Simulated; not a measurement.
**CH4ClIn: single points with varied inputs**

How do the results and run time of CH4ClIn respond when the settings are drawn wide?

The runs use an electronic-structure code, Gaussian basis; the settings change from run to run.

## (1) The molecule

An earlier PBE0-D4 in a triple-zeta def2 set relaxation fixed the geometry. In takes a core potential in def2 sets; no spin-orbit term is included.

SMILES `[CH3][InH][Cl]`, 7 atoms, charge 0, spin multiplicity 1.

Atoms are counted from 1 here; the program's logs count them from 0.

Bond lengths: C1–In2 2.131 Å, C1–H4 1.089 Å, C1–H5 1.091 Å, C1–H6 1.091 Å, In2–Cl3 2.357 Å, In2–H7 1.708 Å. Angles: In2–C1–H4 111.9°, In2–C1–H5 108.7°, In2–C1–H6 108.6°, H4–C1–H5 109.8°, H4–C1–H6 109.5°, H5–C1–H6 108.2°, C1–In2–Cl3 111.0°, C1–In2–H7 137.6°, Cl3–In2–H7 111.5°.

## (2) PBEsol/def2-mTZVP

Set apart from the defaults: charge -1, multiplicity 2, atoms shaken by 0.15 Å.

in.yaml reads:

```yaml
crystal:
  periodic: [false, false, false]
  atoms:
    - {symbol: C, position_ang: [-0.930837, 0.036147, -0.190536]}
    - {symbol: In, position_ang: [1.223202, -0.163363, -0.071493]}
    - {symbol: Cl, position_ang: [1.081018, -1.290339, 2.035578]}
    - {symbol: H, position_ang: [-1.127153, 1.121173, -1.537809]}
    - {symbol: H, position_ang: [-1.447611, -0.462234, -0.104707]}
    - {symbol: H, position_ang: [-1.174768, 1.164999, 0.546341]}
    - {symbol: H, position_ang: [2.663840, -0.528857, -0.919958]}
basis:
  gaussian: {orbitals: def2-mTZVP}
total_charge: -1
magnetization: {spin_polarized: true, initial_magnetization: 1}
hamiltonian: {xc: {name: PBEsol}}
output: {forces: true}
```

Command:

```bash
$ dft run in.yaml --threads 2 --pin off --events-out ev --progress --plain --max-ram 32768MiB --backend cpu
```

Standard output:

```text
Functional definition: PBEsol
  name "PBEsol"
  cite "Perdew et al., Phys. Rev. Lett. 100, 136406 (2008) doi:10.1103/PhysRevLett.100.136406"
  cite "Perdew, Burke & Ernzerhof, Phys. Rev. Lett. 77, 3865 (1996) doi:10.1103/PhysRevLett.77.3865"
  parent pbesol
  exchange = pbesol_x
  correlation = pbesol_c
953 factors; their error is unknown
mean field evaluation 1: about -18740.7194 eV, gradient 5.2e1 eV
mean field evaluation 2: about -18628.3089 eV, gradient 1.1e2 eV
mean field evaluation 4: about -18750.7284 eV, gradient 2.1e1 eV
mean field evaluation 8: about -18755.9039 eV, gradient 1.1e0 eV
mean field evaluation 16: about -18755.8946 eV, gradient 1.9e-3 eV
mean field -18755.89464093 eV, -689.2664148520 hartree, gradient 6.8e-5 eV, S^2 0.751325; 2 other end points of the search recorded, 0 dependent functions left out
the calculation of the forces begins
reference -18755.89470257 eV, -689.2664171175 hartree; 25, 24 occupied and 64, 65 virtual orbitals, 953 factors
Total energy: -18755.89470257 eV, -689.2664171175 hartree
Atom 0 at    -0.930837     0.036147    -0.190536 Å, force    29.092928    34.674727    -5.446209 eV/Å
Atom 1 at     1.223202    -0.163363    -0.071493 Å, force    -0.288695     1.341074    -0.090250 eV/Å
Atom 2 at     1.081018    -1.290339     2.035578 Å, force     0.143984    -0.763458     0.996309 eV/Å
Atom 3 at    -1.127153     1.121173    -1.537809 Å, force     0.128368    -2.510711     2.291954 eV/Å
Atom 4 at    -1.447611    -0.462234    -0.104707 Å, force   -29.961774   -28.526111     4.547457 eV/Å
Atom 5 at    -1.174768     1.164999     0.546341 Å, force     0.666753    -3.681998    -1.857089 eV/Å
Atom 6 at     2.663840    -0.528857    -0.919958 Å, force     0.218437    -0.533524    -0.442174 eV/Å
Dipole moment:    -0.057564    -0.150568    -0.199459 e Å
```

It took 5.5 s on 2 threads, shared host.

Largest force 45.589 eV/Å, ⟨S²⟩ 0.751.

## (3) PBE0-DH/def2-mTZVP

This run has charge +1, multiplicity 2, atoms shaken by 0.15 Å, finite nuclei, high accuracy, the search for lower states set to off.

in.yaml reads:

```yaml
crystal:
  periodic: [false, false, false]
  atoms:
    - {symbol: C, position_ang: [-0.774551, 0.545708, -0.066223]}
    - {symbol: In, position_ang: [0.865454, -0.066207, 0.024544]}
    - {symbol: Cl, position_ang: [1.199946, -1.299271, 1.935085]}
    - {symbol: H, position_ang: [-0.889517, 0.985789, -1.465930]}
    - {symbol: H, position_ang: [-1.458081, -0.283044, -0.380160]}
    - {symbol: H, position_ang: [-1.305922, 1.331530, 0.536409]}
    - {symbol: H, position_ang: [2.526245, 0.130256, -0.689911]}
basis:
  gaussian: {orbitals: def2-mTZVP, nuclear_model: gaussian}
total_charge: 1
magnetization: {spin_polarized: true, initial_magnetization: 1}
hamiltonian: {xc: {name: PBE0-DH}}
accuracy: high
scf: {lower_state_search: off}
output: {forces: true}
```

Launched as before.

Standard output, shortened:

```text
Functional definition: PBE0-DH
  name "PBE0-DH"
  cite "Brémond & Adamo, J. Chem. Phys. 135, 024106 (2011) doi:10.1063/1.3604569"
  cite "Perdew, Burke & Ernzerhof, Phys. Rev. Lett. 77, 3865 (1996) doi:10.1103/PhysRevLett.77.3865"
[...]
1871 factors; integrals over basis functions are off by at most 4.1e-9 eV
[...]
mean field -18776.11899934 eV, -690.0096463153 hartree, gradient 5.3e-8 eV, S^2 0.772962; 0 other end points of the search recorded, 0 dependent functions left out
10 core orbitals not correlated: weight in the atoms' cores, before any rotation towards them, 1.000 or more for the frozen orbitals, at most 0.000 for the correlated occupied ones
reference -18776.11900133 eV, -690.0096463883 hartree; 14, 13 occupied and 65, 66 virtual orbitals, 1871 factors
second order -13.65882559 eV of doubles, -0.00000000 eV of singles
[...]
Total energy: -18777.82635453 eV, -690.0723904611 hartree
Atom 0 at    -0.774551     0.545708    -0.066223 Å, force   -11.904465     4.883099    -6.417456 eV/Å
Atom 1 at     0.865454    -0.066207     0.024544 Å, force    10.011596    -2.533378     0.218653 eV/Å
Atom 2 at     1.199946    -1.299271     1.935085 Å, force     0.723794    -0.885718     0.997806 eV/Å
Atom 3 at    -0.889517     0.985789    -1.465930 Å, force     0.495885    -0.581548     4.325053 eV/Å
Atom 4 at    -1.458081    -0.283044    -0.380160 Å, force     0.200996     0.391120     1.213728 eV/Å
Atom 5 at    -1.305922     1.331530     0.536409 Å, force     0.822370    -0.962806    -0.633350 eV/Å
Atom 6 at     2.526245     0.130256    -0.689911 Å, force    -0.350176    -0.310768     0.295566 eV/Å
Dipole moment:    -0.144852     0.171519    -0.411492 e Å
Checks for a lower state left out: starts, cluster_reference, orbital_swaps, neighbouring_geometries, increment
```

It took 55 s on 2 threads, shared host; peak memory 0.55 GiB.

Largest force 14.379 eV/Å, ⟨S²⟩ 0.773.

## (4) PBE0-DH/STO-3G

Options: multiplicity 3.

in.yaml reads:

```yaml
crystal:
  periodic: [false, false, false]
  atoms:
    - {symbol: C, position_ang: [-0.941204, 0.402125, -0.305110]}
    - {symbol: In, position_ang: [1.049408, -0.280442, 0.032652]}
    - {symbol: Cl, position_ang: [1.201389, -1.465058, 2.064746]}
    - {symbol: H, position_ang: [-1.057145, 0.846463, -1.292679]}
    - {symbol: H, position_ang: [-1.622888, -0.442182, -0.197110]}
    - {symbol: H, position_ang: [-1.190173, 1.141647, 0.457575]}
    - {symbol: H, position_ang: [2.560613, -0.202544, -0.760073]}
basis:
  gaussian: {orbitals: STO-3G}
magnetization: {spin_polarized: true, initial_magnetization: 2}
hamiltonian: {xc: {name: PBE0-DH}}
output: {forces: true}
```

Launched as before.

Standard output, shortened:

```text
Functional definition: PBE0-DH
  name "PBE0-DH"
  cite "Brémond & Adamo, J. Chem. Phys. 135, 024106 (2011) doi:10.1063/1.3604569"
  cite "Perdew, Burke & Ernzerhof, Phys. Rev. Lett. 77, 3865 (1996) doi:10.1103/PhysRevLett.77.3865"
[...]
586 factors; integrals over basis functions are off by at most 9.1e-5 eV
[...]
mean field -168151.81266474 eV, -6179.4651380368 hartree, gradient 1.4e-6 eV, S^2 2.004953; 4 other end points of the search recorded, 0 dependent functions left out
24 core orbitals not correlated: weight in the atoms' cores, before any rotation towards them, 1.000 or more for the frozen orbitals, at most 0.000 for the correlated occupied ones
reference -168151.81267632 eV, -6179.4651384625 hartree; 15, 13 occupied and 6, 8 virtual orbitals, 586 factors
second order -3.45473606 eV of doubles, -0.00000000 eV of singles
[...]
Total energy: -168152.24451833 eV, -6179.4810083636 hartree
Atom 0 at    -0.941204     0.402125    -0.305110 Å, force     0.911790    -0.133099     0.130793 eV/Å
Atom 1 at     1.049408    -0.280442     0.032652 Å, force     1.166409    -0.475261     0.239974 eV/Å
Atom 2 at     1.201389    -1.465058     2.064746 Å, force    -0.289480     0.404177    -0.586046 eV/Å
Atom 3 at    -1.057145     0.846463    -1.292679 Å, force     0.166590     0.005637    -0.188563 eV/Å
Atom 4 at    -1.622888    -0.442182    -0.197110 Å, force     0.041355    -0.279158    -0.072723 eV/Å
Atom 5 at    -1.190173     1.141647     0.457575 Å, force     0.112263     0.170822     0.098464 eV/Å
Atom 6 at     2.560613    -0.202544    -0.760073 Å, force    -2.108927     0.306883     0.378101 eV/Å
Dipole moment:    -0.362564     0.346078    -0.451668 e Å
```

Run time: 12 s. Hardware: 2 threads, shared host.

Largest force 2.164 eV/Å, dipole 3.24 D, ⟨S²⟩ 2.005.

## (5) B3LYP/def2-SVPD

This run has charge +1, multiplicity 2, finite nuclei.

Edit in.yaml of step 4 so:

```diff
@@ -11,5 +11,6 @@
 basis:
-  gaussian: {orbitals: STO-3G}
-magnetization: {spin_polarized: true, initial_magnetization: 2}
-hamiltonian: {xc: {name: PBE0-DH}}
+  gaussian: {orbitals: def2-SVPD, nuclear_model: gaussian}
+total_charge: 1
+magnetization: {spin_polarized: true, initial_magnetization: 1}
+hamiltonian: {xc: {name: B3LYP}}
 output: {forces: true}
```

Launched as before.

Standard output, shortened:

```text
Functional definition: B3LYP
  name "B3LYP"
  cite "Stephens, Devlin, Chabalowski & Frisch, J. Phys. Chem. 98, 11623 (1994) doi:10.1021/j100096a001"
  cite "Becke, Phys. Rev. A 38, 3098 (1988) doi:10.1103/PhysRevA.38.3098"
  cite "Lee, Yang & Parr, Phys. Rev. B 37, 785 (1988) doi:10.1103/PhysRevB.37.785"
  cite "Vosko, Wilk & Nusair, Can. J. Phys. 58, 1200 (1980) doi:10.1139/p80-159"
[...]
1189 factors; integrals over basis functions are off by at most 1.1e-3 eV
[...]
mean field -18787.64123548 eV, -690.4330806833 hartree, gradient 2.2e-5 eV, S^2 0.760195; 2 other end points of the search recorded, 0 dependent functions left out
[...]
reference -18787.64150149 eV, -690.4330904589 hartree; 24, 23 occupied and 87, 88 virtual orbitals, 1189 factors
Total energy: -18787.64150149 eV, -690.4330904589 hartree
Atom 0 at    -0.941204     0.402125    -0.305110 Å, force    -1.821526     0.612830    -0.263178 eV/Å
Atom 1 at     1.049408    -0.280442     0.032652 Å, force     0.771080    -0.178286    -0.021007 eV/Å
Atom 2 at     1.201389    -1.465058     2.064746 Å, force    -0.041125    -0.241355     0.449412 eV/Å
Atom 3 at    -1.057145     0.846463    -1.292679 Å, force     0.435900     0.041599    -0.400168 eV/Å
Atom 4 at    -1.622888    -0.442182    -0.197110 Å, force     0.120114    -0.551986     0.076739 eV/Å
Atom 5 at    -1.190173     1.141647     0.457575 Å, force     0.345049     0.220613     0.412502 eV/Å
Atom 6 at     2.560613    -0.202544    -0.760073 Å, force     0.190507     0.096585    -0.254299 eV/Å
Dipole moment:    -0.322617     0.341912    -0.460957 e Å
```

It took 12 s on 2 threads, shared host.

Largest force 1.940 eV/Å, ⟨S²⟩ 0.760.

## (6) wB97M-V/def2-mTZVPP

Options: high accuracy.

Edit in.yaml of step 5 so:

```diff
@@ -11,6 +11,5 @@
 basis:
-  gaussian: {orbitals: def2-SVPD, nuclear_model: gaussian}
-total_charge: 1
-magnetization: {spin_polarized: true, initial_magnetization: 1}
-hamiltonian: {xc: {name: B3LYP}}
+  gaussian: {orbitals: def2-mTZVPP}
+hamiltonian: {xc: {name: wB97M-V}}
+accuracy: high
 output: {forces: true}
```

Launched as before.

Standard output, shortened:

```text
Functional definition: wB97M-V
  name "wB97M-V"
  cite "Mardirossian & Head-Gordon, J. Chem. Phys. 144, 214110 (2016) doi:10.1063/1.4952647"
  cite "Becke, J. Chem. Phys. 107, 8554 (1997) doi:10.1063/1.475007"
  cite "Vydrov & Van Voorhis, J. Chem. Phys. 133, 244103 (2010) doi:10.1063/1.3521275"
  # Of w^i u^j: cxij and so on, Table III.
[...]
  gx(w, u) = 1 - cx + cx01*u + cx10*w
  gss(w, u) = css00 + css04*u^4 + css10*w + css20*w^2 + css43*w^4*u^3
  gos(w, u) = cos00 + cos10*w + (cos20 + cos21*u)*w^2 + (cos60 + cos61*u)*w^6
[...]
      + integral(e_c_pw_mod_opposite_spin*gos(b97_w_opposite, b97_u_opposite)) + vv10(b, c)
2166 factors; integrals over basis functions are off by at most 5.4e-9 eV
430 factors; integrals over basis functions are off by at most 1.5e-9 eV
[...]
mean field -18797.70673465 eV, -690.8029809553 hartree, gradient 3.0e-8 eV, S^2 0.000000; 0 other end points of the search recorded, 0 dependent functions left out
[...]
reference -18797.70674193 eV, -690.8029812227 hartree; 24, 24 occupied and 78, 78 virtual orbitals, 2166 factors
Total energy: -18797.70674193 eV, -690.8029812227 hartree
Atom 0 at    -0.941204     0.402125    -0.305110 Å, force     0.033753    -0.001653    -0.008864 eV/Å
Atom 1 at     1.049408    -0.280442     0.032652 Å, force     0.137902     0.046499    -0.147024 eV/Å
Atom 2 at     1.201389    -1.465058     2.064746 Å, force     0.009584    -0.079481     0.137443 eV/Å
Atom 3 at    -1.057145     0.846463    -1.292679 Å, force    -0.038750    -0.003714     0.033897 eV/Å
Atom 4 at    -1.622888    -0.442182    -0.197110 Å, force    -0.016565     0.047298    -0.010130 eV/Å
Atom 5 at    -1.190173     1.141647     0.457575 Å, force    -0.035105    -0.014553    -0.035769 eV/Å
Atom 6 at     2.560613    -0.202544    -0.760073 Å, force    -0.090819     0.005603     0.030446 eV/Å
Dipole moment:    -0.170518     0.374704    -0.586806 e Å
```

It took 51 s on 2 threads, shared host; peak memory 0.74 GiB.

Largest force 0.207 eV/Å, dipole 3.44 D.

(Part 1 of 2 ends here.)
